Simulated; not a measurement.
# TePt: stress in a strained cell

Aim: deform TePt (equal xx and yy strain of +1 %) and compute stress, forces and field gradients with LAPW, PAW and all-electron datasets made for the crystal.

Computed with an electronic-structure code (DFT LDA, scalar-relativistic, unless a step's input says otherwise).

**1. Starting point**

It takes space group P6_3/mmc (No. 194, hexagonal). Conventional cell: a = 4.111 Å, b = 4.111 Å, c = 5.446 Å, α = 90.00°, β = 90.00°, γ = 120.00°. Te (site symmetry -6m2) has 6 Pt at 2.74 Å in its first shell of neighbours. Pt (site symmetry -3m) has 2 Pt at 2.72 Å and 6 Te at 2.74 Å in its first shell of neighbours.

As a file:

```
CELL_PARAMETERS angstrom
4.11100 0.00000 0.00000
-2.05550 3.56023 0.00000
0.00000 0.00000 5.44600
ATOMIC_POSITIONS crystal
Te 0.33333 0.66667 0.25000
Te 0.66667 0.33333 0.75000
Pt 0.00000 0.00000 0.00000
Pt 0.00000 0.00000 0.50000
```

Atoms are numbered in the order of the input: Te1, Te2, Pt3, Pt4.

**2. The deformed structure**

Space group P6_3/mmc before, P6_3/mmc after.

**3. Full-potential LAPW**

Input file input.yaml:

```yaml
crystal:
  lattice:
    - [4.1521098098, 0.0, 0.0]
    - [-2.0760549049, 3.5958325745, 0.0]
    - [0.0, 0.0, 5.446]
  atoms:
    - { symbol: Te, position: [0.3333333333, 0.6666666667, 0.25] }
    - { symbol: Te, position: [0.6666666667, 0.3333333333, 0.75] }
    - { symbol: Pt, position: [0.0, 0.0, 0.0] }
    - { symbol: Pt, position: [0.0, 0.0, 0.5] }
kpoints:
  mp_grid: { grid: [9, 9, 6] }
  band_path:
    path:
      - [0.0, 0.0, 0.0]
      - [0.5, 0.0, 0.0]
      - [0.3333333333, 0.3333333333, 0.0]
      - [0.0, 0.0, 0.0]
      - [0.0, 0.0, 0.5]
      - [0.5, 0.0, 0.5]
      - [0.3333333333, 0.3333333333, 0.5]
      - [0.0, 0.0, 0.5]
      - [0.5, 0.0, 0.5]
    npoints: 5
scf:
  occupations: { method: fermi_dirac, width: 0.05 }
hamiltonian:
  xc: lda
  pseudopotentials: { kind: all_electron, lapw: { basis_error: 0.001 } }
output:
  forces: true
  stress: true
  eigenvalues: true
```

Run with:

```bash
> dft run input.yaml --threads 1 --pin off --max-ram 4096MiB --backend cpu --events-out ev --progress --plain --runs-dir out
```

What it wrote, shortened:

```text
LAPW: plane waves up to 8.603 Å⁻¹, error target 1.0e-3 eV per atom; small_component_spin mean_spin; Te in spheres of 1.361 Å, 24 of its electrons in bands, Dirac shells []; Pt in spheres of 1.361 Å, 42 of its electrons in bands, Dirac shells []
[...]
Pseudopotentials: kind: all_electron
Pseudopotential: Te, LAPW, valence charge 24, Koelling and Harmon's equation, gaussian nucleus
Pseudopotential: Pt, LAPW, valence charge 42, Koelling and Harmon's equation, gaussian nucleus
Functional definition: SPW92
[...]
Crystal: 4 atoms, lattice volume = 81.310 Å³
Basis set: ecut = 281.96068829913935 eV, 879 PW (Γ), exchange–correlation at level 2
Bands: 80, of which v1, the nominal top of the filled ones, is band 66 counted from 1 (65 counted from 0)
Symmetry: 24 space group operations
Space group: P63/mmc (ITA 194), of the structure as read, at distance tolerance 4.3e-5 Å
k-points: 48 of 486
[...]
SCF iter   1: F=—  HF=-1370823.697370 eV  |F-HF|=—  |Δ(HF+E_count)|=         —  Δρ=2.04e-2  dr2=1.94e-1  ethr=1.46e-4  ⟨swp⟩=3.0  Hψ=24868  notcnv=0
[...]
the basis was enlarged: its passes take 306.6 KiB over the memory plan, 1 of 1 planned eigensolver slots
[...]
SCF iter   7: F=-1370823.302916 eV  HF=-1370823.302916 eV  |F-HF|=4.66e-9  |Δ(HF+E_count)|=   6.41e-7  Δρ=6.93e-6  dr2=1.91e-8  ethr=4.49e-10  ⟨swp⟩=2.1  Hψ=11070  notcnv=0
[...]
NSCF: frozen V_eff on 41 k-points
SCF converged after 7 iterations
Free energy (F): -1370823.302916 eV
[...]
E sigma→0 (E₀):  -1370823.293556 eV
Entropy (-TS):   -0.018720 eV (-4.680 meV/atom)
Fermi energy:    20.699018 eV
[...]
--- Forces (eV/Å), atoms counted from 1 ---
  atom   1  Te    -0.00000000    -0.00000000     0.00000000
  atom   2  Te    -0.00000000     0.00000000     0.00000000
  atom   3  Pt    -0.00000000     0.00000000     0.00000000
  atom   4  Pt    -0.00000000    -0.00000000     0.00000000
[...]
--- Stress (GPa, compression-positive) ---
        4.994604       0.000000      -0.000000
        0.000000       4.994604      -0.000000
       -0.000000      -0.000000       5.470167
  P = ⅓ Tr σ = 5.1531 GPa (51.531 kbar)
--- Band table (eV; the first three rows and the last of 48) ---
[...]
```

Wall time 1.8 min (1 thread of Arm Neoverse V2, shared host); peak memory 0.77 GiB.

In short: pressure 5.15 GPa; no gap.

**4. Frozen-core PAW**

Input file input.yaml:

```yaml
crystal:
  lattice:
    - [4.1521098098, 0.0, 0.0]
    - [-2.0760549049, 3.5958325745, 0.0]
    - [0.0, 0.0, 5.446]
  atoms:
    - { symbol: Te, position: [0.3333333333, 0.6666666667, 0.25] }
    - { symbol: Te, position: [0.6666666667, 0.3333333333, 0.75] }
    - { symbol: Pt, position: [0.0, 0.0, 0.0] }
    - { symbol: Pt, position: [0.0, 0.0, 0.5] }
kpoints:
  mp_grid: { grid: [9, 9, 6] }
scf:
  occupations: { method: fermi_dirac, width: 0.05 }
hamiltonian:
  xc: lda
  pseudopotentials: { kind: paw }
output:
  forces: true
  stress: true
  eigenvalues: true
  efg: { contact_densities: true }
```

Run with:

```bash
> dft run input.yaml --threads 1 --pin off --max-ram 4096MiB --backend cpu --events-out ev --progress --plain --runs-dir out
```

What it wrote, shortened:

```text
Te, Pt: output.efg is read without spin–orbit coupling, which moves field gradients at and beside such atoms by some per cent and up to a factor of two; PAW files take it under magnetization.noncollinear and magnetization.spin_orbit
[...]
Pseudopotentials: kind: paw
Pseudopotential: Te, paw, valence charge 16, recommended cutoff 420 eV (normal)
Pseudopotential: Pt, paw, valence charge 18, recommended cutoff 420 eV (normal)
Functional definition: SPW92
[...]
Crystal: 4 atoms, lattice volume = 81.310 Å³
Basis set: ecut = 420 eV, 1573 PW (Γ)
Bands: 41, of which v1, the nominal top of the filled ones, is band 34 counted from 1 (33 counted from 0)
Symmetry: 24 space group operations
Space group: P63/mmc (ITA 194), of the structure as read, at distance tolerance 4.3e-5 Å
k-points: 48 of 486
[...]
--- Stress (GPa, compression-positive) ---
        4.967224       0.000000      -0.000000
        0.000000       4.967224      -0.000000
       -0.000000      -0.000000       5.454053
  P = ⅓ Tr σ = 5.1295 GPa (51.295 kbar)
--- PAW observables at the nuclei: V_zz in 10²¹ V/m², potentials from the cell's mean, atoms counted from 1 ---
  atom   1  Te V_zz =    -8.364042   η = 0.0000   by run symmetry: allowed
            electrostatic potential = -8656.528459 V   contact ρ = 1462996.594903 e/Å³
  atom   2  Te V_zz =    -8.364042   η = 0.0000   by run symmetry: allowed
            electrostatic potential = -8656.528459 V   contact ρ = 1462996.594903 e/Å³
  atom   3  Pt V_zz =    -7.889517   η = 0.0000   by run symmetry: allowed
            electrostatic potential = -16121.442976 V   contact ρ = 12038548.179192 e/Å³
  atom   4  Pt V_zz =    -7.889517   η = 0.0000   by run symmetry: allowed
            electrostatic potential = -16121.442976 V   contact ρ = 12038548.179192 e/Å³
--- Band table (eV; the first three rows and the last of 48) ---
[...]
```

Run time: 10 s. Hardware: 1 thread of Arm Neoverse V2, shared host; peak memory 0.46 GiB.

This run gives: pressure 5.13 GPa; no gap; Vzz Te1 -8.36 (η = 0.00), Pt3 -7.89 (η = 0.00) (10²¹ V/m²).

**5. Datasets made for this crystal**

Edit input.yaml of step 4 so:

```diff
@@ -16,3 +16,3 @@
   xc: lda
-  pseudopotentials: { kind: paw }
+  pseudopotentials: { kind: all_electron, datasets: crystal }
 output:
```

Run with:

```bash
> dft run input.yaml --threads 1 --pin off --max-ram 4096MiB --backend cpu --events-out ev --progress --plain --runs-dir out
```

What it wrote:

```text
hamiltonian.pseudopotentials.datasets: crystal makes datasets for this crystal and solves the spheres of its atoms anew in each pass: cutoff 260.0 eV, the density's 1040.0 eV; for an error of 0.50 meV an atom under PBE, 2.0 meV for the cell; an energy difference from a run of another recipe may be off by several times the error for the cell, under r2SCAN by more, where some 0.1 meV an atom stays at smaller errors; Te in spheres of 1.376 Å, 6 of its electrons in bands, 10 on its site; Pt in spheres of 1.360 Å, 10 of its electrons in bands, 8 on its site; only band paths and densities of states list, in semicore columns, the levels of the semicore shells that are solved separately: 4d of Te, 5s of Pt, 5p of Pt
band count auto-derived: 21 (N_el = 32.0; filled up to band 16; 20 by the electrons, moments and atoms)
Te, Pt: output.efg is read without spin–orbit coupling, which moves field gradients at and beside such atoms by some per cent and up to a factor of two; PAW files take it under magnetization.noncollinear and magnetization.spin_orbit
Engine: dft
Pseudopotentials: kind: all_electron
Pseudopotential: Te, paw, valence charge 16, recommended cutoff 260 eV (normal), Koelling and Harmon's equation, gaussian nucleus
Pseudopotential: Pt, paw, valence charge 18, recommended cutoff 260 eV (normal), Koelling and Harmon's equation, gaussian nucleus
Functional definition: SPW92
  exchange = slater_x
  correlation = pw_c
Crystal: 4 atoms, lattice volume = 81.310 Å³
Basis set: ecut = 260 eV, 747 PW (Γ)
Bands: 21, of which v1, the nominal top of the filled ones, is band 16 counted from 1 (15 counted from 0)
Symmetry: 24 space group operations
Space group: P63/mmc (ITA 194), of the structure as read, at distance tolerance 4.3e-5 Å
k-points: 48 of 486
Non-local potential: Te, projectors of the file, l = 0: 1, l = 1: 1
Non-local potential: Pt, projectors of the file, l = 0: 1, l = 1: 1, l = 2: 2
PAW form: soft (Blöchl's): semilocal exchange-correlation on the pseudo side does not see the compensation charge
PAW one-centre angular grid: Te, 110 points (default); XC on its mesh's 1857 points in the sphere
PAW one-centre angular grid: Pt, 590 points (default); XC on its mesh's 1813 points in the sphere
Initial density: superposition of atomic densities (neutral atoms: chi_scale 0, normalization atom)
Initial wavefunctions: pseudopotential atomic-orbital guess
Functional: x = slater, c = lda
iter 1 solved again at ethr=1.10e-2 eV; its pass at ethr=1.00e-1 eV (dr2=3.53e0 eV) is discarded
SCF iter   1: F=—  HF=-1370823.969374 eV  |F-HF|=—  |Δ(HF+E_count)|=         —  Δρ=5.87e-2  dr2=2.52e0  ethr=1.10e-2  ⟨swp⟩=3.4  Hψ=6202  notcnv=0
preconditioner: auto → Kerker (q_TF=auto, 2.336 Å⁻¹)  [metal: Δε(μ)=0.045 eV  Ē_g=7.896 eV  σ=0.050 eV  W_gap=0.22  n_scr=22 (ndim 8)  ℏωp=23.3 eV  f_vac=0.000  D(μ)=2.55/eV (n_scr^D=22)]
SCF iter   2: F=—  HF=-1370823.526655 eV  |F-HF|=—  |Δ(HF+E_count)|=   4.43e-1  Δρ=2.87e-2  dr2=5.76e-1  ethr=7.89e-3  ⟨swp⟩=2.0  Hψ=2018  notcnv=0  defer=1
SCF iter   3: F=—  HF=-1370823.292285 eV  |F-HF|=—  |Δ(HF+E_count)|=   2.34e-1  Δρ=7.74e-3  dr2=8.07e-2  ethr=1.80e-3  ⟨swp⟩=3.1  Hψ=2448  notcnv=0  defer=1
iter 4 solved again at ethr=1.08e-5 eV; its pass at ethr=2.52e-4 eV (dr2=3.46e-3 eV) is discarded
SCF iter   4: F=—  HF=-1370823.304443 eV  |F-HF|=—  |Δ(HF+E_count)|=   1.22e-2  Δρ=1.92e-3  dr2=3.21e-3  ethr=1.08e-5  ⟨swp⟩=2.2  Hψ=4636  notcnv=0  defer=2
SCF iter   5: F=—  HF=-1370823.303698 eV  |F-HF|=—  |Δ(HF+E_count)|=   7.45e-4  Δρ=7.69e-4  dr2=9.04e-4  ethr=1.00e-5  ⟨swp⟩=2.4  Hψ=1820  notcnv=0  defer=1
SCF iter   6: F=—  HF=-1370823.303555 eV  |F-HF|=—  |Δ(HF+E_count)|=   1.43e-4  Δρ=6.56e-4  dr2=3.70e-4  ethr=2.82e-6  ⟨swp⟩=3.0  Hψ=2429  notcnv=0  defer=1
SCF iter   7: F=—  HF=-1370823.303503 eV  |F-HF|=—  |Δ(HF+E_count)|=   5.20e-5  Δρ=2.44e-4  dr2=5.66e-5  ethr=1.16e-6  ⟨swp⟩=2.0  Hψ=1794  notcnv=0
SCF iter   8: F=—  HF=-1370823.303494 eV  |F-HF|=—  |Δ(HF+E_count)|=   8.74e-6  Δρ=2.83e-5  dr2=9.84e-7  ethr=1.77e-7  ⟨swp⟩=2.1  Hψ=1801  notcnv=0
SCF iter   9: F=—  HF=-1370823.303495 eV  |F-HF|=—  |Δ(HF+E_count)|=   2.70e-7  Δρ=1.03e-5  dr2=1.07e-7  ethr=3.08e-9  ⟨swp⟩=3.4  Hψ=2457  notcnv=0
SCF iter  10: F=-1370823.303495 eV  HF=-1370823.303495 eV  |F-HF|=3.73e-9  |Δ(HF+E_count)|=   1.28e-8  Δρ=2.28e-6  dr2=6.58e-9  ethr=3.36e-10  ⟨swp⟩=2.9  Hψ=1895  notcnv=0
SCF 1 converged in 10 iterations: F = -1370823.303494 eV  dr2 = 6.58e-9
  Residual-converged pass: ⟨swp⟩=3.1  Hψ=2398  notcnv=0  max |occ|·‖R‖ = 6.6e-6 eV (tolerance 6.7e-6 eV)  dr2=6.14e-9  dr2_onsite=3.27e-9  max |Δocc| = 1.1e-9
SCF converged after 10 iterations
Free energy (F): -1370823.303494 eV
Harris-Foulkes:  -1370823.303494 eV  (|F-HF|=3.73e-9)
Internal energy: -1370823.284774 eV  (E = F + TS)
E sigma→0 (E₀):  -1370823.294134 eV
Entropy (-TS):   -0.018720 eV (-4.680 meV/atom)
Past the cutoff: the bands carry plane waves up to 1.75 times it, of which those up to 1.5 times it add -0.000353 eV an atom, each by itself; the spheres take 0.000379 eV an atom off the energy for waves past 1.75 times it
By the cutoff:   a pressure is off by up to 0.008 GPa (1.2 times the spheres' own share and the shells' term, over an atom's volume, and 0.004 GPa: a bound that held against runs at twice the plane waves)
Past the cutoffs: a stress includes 0.0016 GPa for waves and charges beyond them, in addition to the slope of what the spheres take
In the spheres:  the bands' charges fall short by 1.0e-6 e at most (sound up to 1e-3), those of shells solved beside the bands by 3.5e-7 e (sound up to 5e-4)
Fermi energy:    20.699049 eV
--- Per-component energies (eV) ---
  The terms above E_closure are by the made datasets' own strengths, without shells solved beside the bands.
--- Forces (eV/Å), atoms counted from 1 ---
  atom   1  Te     0.00000000     0.00000000     0.00000000
  atom   2  Te     0.00000000    -0.00000000     0.00000000
  atom   3  Pt    -0.00000000    -0.00000000     0.00000000
  atom   4  Pt    -0.00000000     0.00000000     0.00000000
  max |Σ_I F_I| component: 4.63e-17 eV/Å
--- Stress (GPa, compression-positive) ---
        4.995591       0.000000      -0.000000
        0.000000       4.995591      -0.000000
       -0.000000      -0.000000       5.471503
  P = ⅓ Tr σ = 5.1542 GPa (51.542 kbar)
  It holds what live shells' own plane waves past their cutoff add
--- PAW observables at the nuclei: V_zz in 10²¹ V/m², potentials from the cell's mean, atoms counted from 1 ---
  atom   1  Te V_zz =    -8.159920   η = 0.0000   by run symmetry: allowed
            electrostatic potential = -8652.330427 V   contact ρ = 1462801.388474 e/Å³
  atom   2  Te V_zz =    -8.159920   η = 0.0000   by run symmetry: allowed
            electrostatic potential = -8652.330427 V   contact ρ = 1462801.388474 e/Å³
  atom   3  Pt V_zz =    -7.943680   η = 0.0000   by run symmetry: allowed
            electrostatic potential = -16114.916340 V   contact ρ = 12031187.483365 e/Å³
  atom   4  Pt V_zz =    -7.943680   η = 0.0000   by run symmetry: allowed
            electrostatic potential = -16114.916340 V   contact ρ = 12031187.483365 e/Å³
--- Band table (eV; the first three rows and the last of 48) ---
  k-point 0: bands = ["6.1451", "9.1694", "13.0571", "14.1549", "14.1549", "14.7335", "16.1909", "16.1909", "17.0735", "17.0735", "18.6922", "18.6922", "18.9787", "18.9787", "20.9682", "21.4479", "22.2776", "22.6108", "23.0944"]
  k-point 1: bands = ["6.2750", "8.7873", "13.5751", "14.2761", "14.2761", "14.9559", "16.2975", "16.2975", "16.6833", "16.6833", "18.1777", "18.1777", "19.7708", "19.7708", "20.0248", "20.4449", "22.9559", "22.9559", "23.0665"]
  k-point 2: bands = ["6.6556", "8.0182", "14.6324", "14.6324", "14.7038", "15.5226", "15.9269", "15.9269", "16.6046", "16.6046", "17.6241", "17.6241", "18.6514", "19.0206", "20.8123", "20.8123", "22.5209", "22.5209", "24.1214"]
  k-point 47: bands = ["8.2593", "8.2593", "14.0632", "14.0632", "14.1525", "14.1525", "15.6644", "15.6644", "17.0284", "17.0284", "17.2828", "17.2828", "18.2772", "18.2772", "18.6360", "18.6360", "23.3711", "23.3711", "24.9658"]
```

Run time: 21 s. Hardware: 1 thread of Arm Neoverse V2, shared host; peak memory 0.74 GiB.

Read from it: pressure 5.15 GPa; no gap; Vzz Te1 -8.16 (η = 0.00), Pt3 -7.94 (η = 0.00) (10²¹ V/m²).

**6. Stress and forces compared**

Stress (GPa, compression positive):

```
          method    xx    yy    zz    yz    xz    xy
            LAPW  4.99  4.99  5.47  0.00  0.00  0.00
             PAW  4.97  4.97  5.45  0.00  0.00  0.00
crystal datasets  5.00  5.00  5.47  0.00  0.00  0.00
```

```
          method  pressure (GPa)  Vzz Te1 (10²¹ V/m²)  Vzz Pt3 (10²¹ V/m²)  SCF cycles, by the record's count
            LAPW            5.15                    –                    –                                  7
             PAW            5.13                -8.36                -7.89                                  6
crystal datasets            5.15                -8.16                -7.94                                 10
```

**7. Outcome**

| quantity | value |
| --- | --- |
| pressure | LAPW 5.15, PAW 5.13, crystal datasets 5.15 GPa |
| largest shear or deviatoric stress (LAPW) | 0.32 GPa |

In words: The largest part of the stress beyond the pressure is 0.32 GPa in size, in the zz component; the atoms are carried along and not relaxed. No run of the undeformed cell stands beside it, so pressure and stress hold what the given cell had before the change, as far as its symmetry allows. PAW: stress within 0.03 GPa of LAPW. Crystal datasets: stress within 0.01 GPa of LAPW. Spin-orbit coupling is left out, though the cell holds Pt; in elements this heavy it can shift bands and gaps by tenths of an eV.
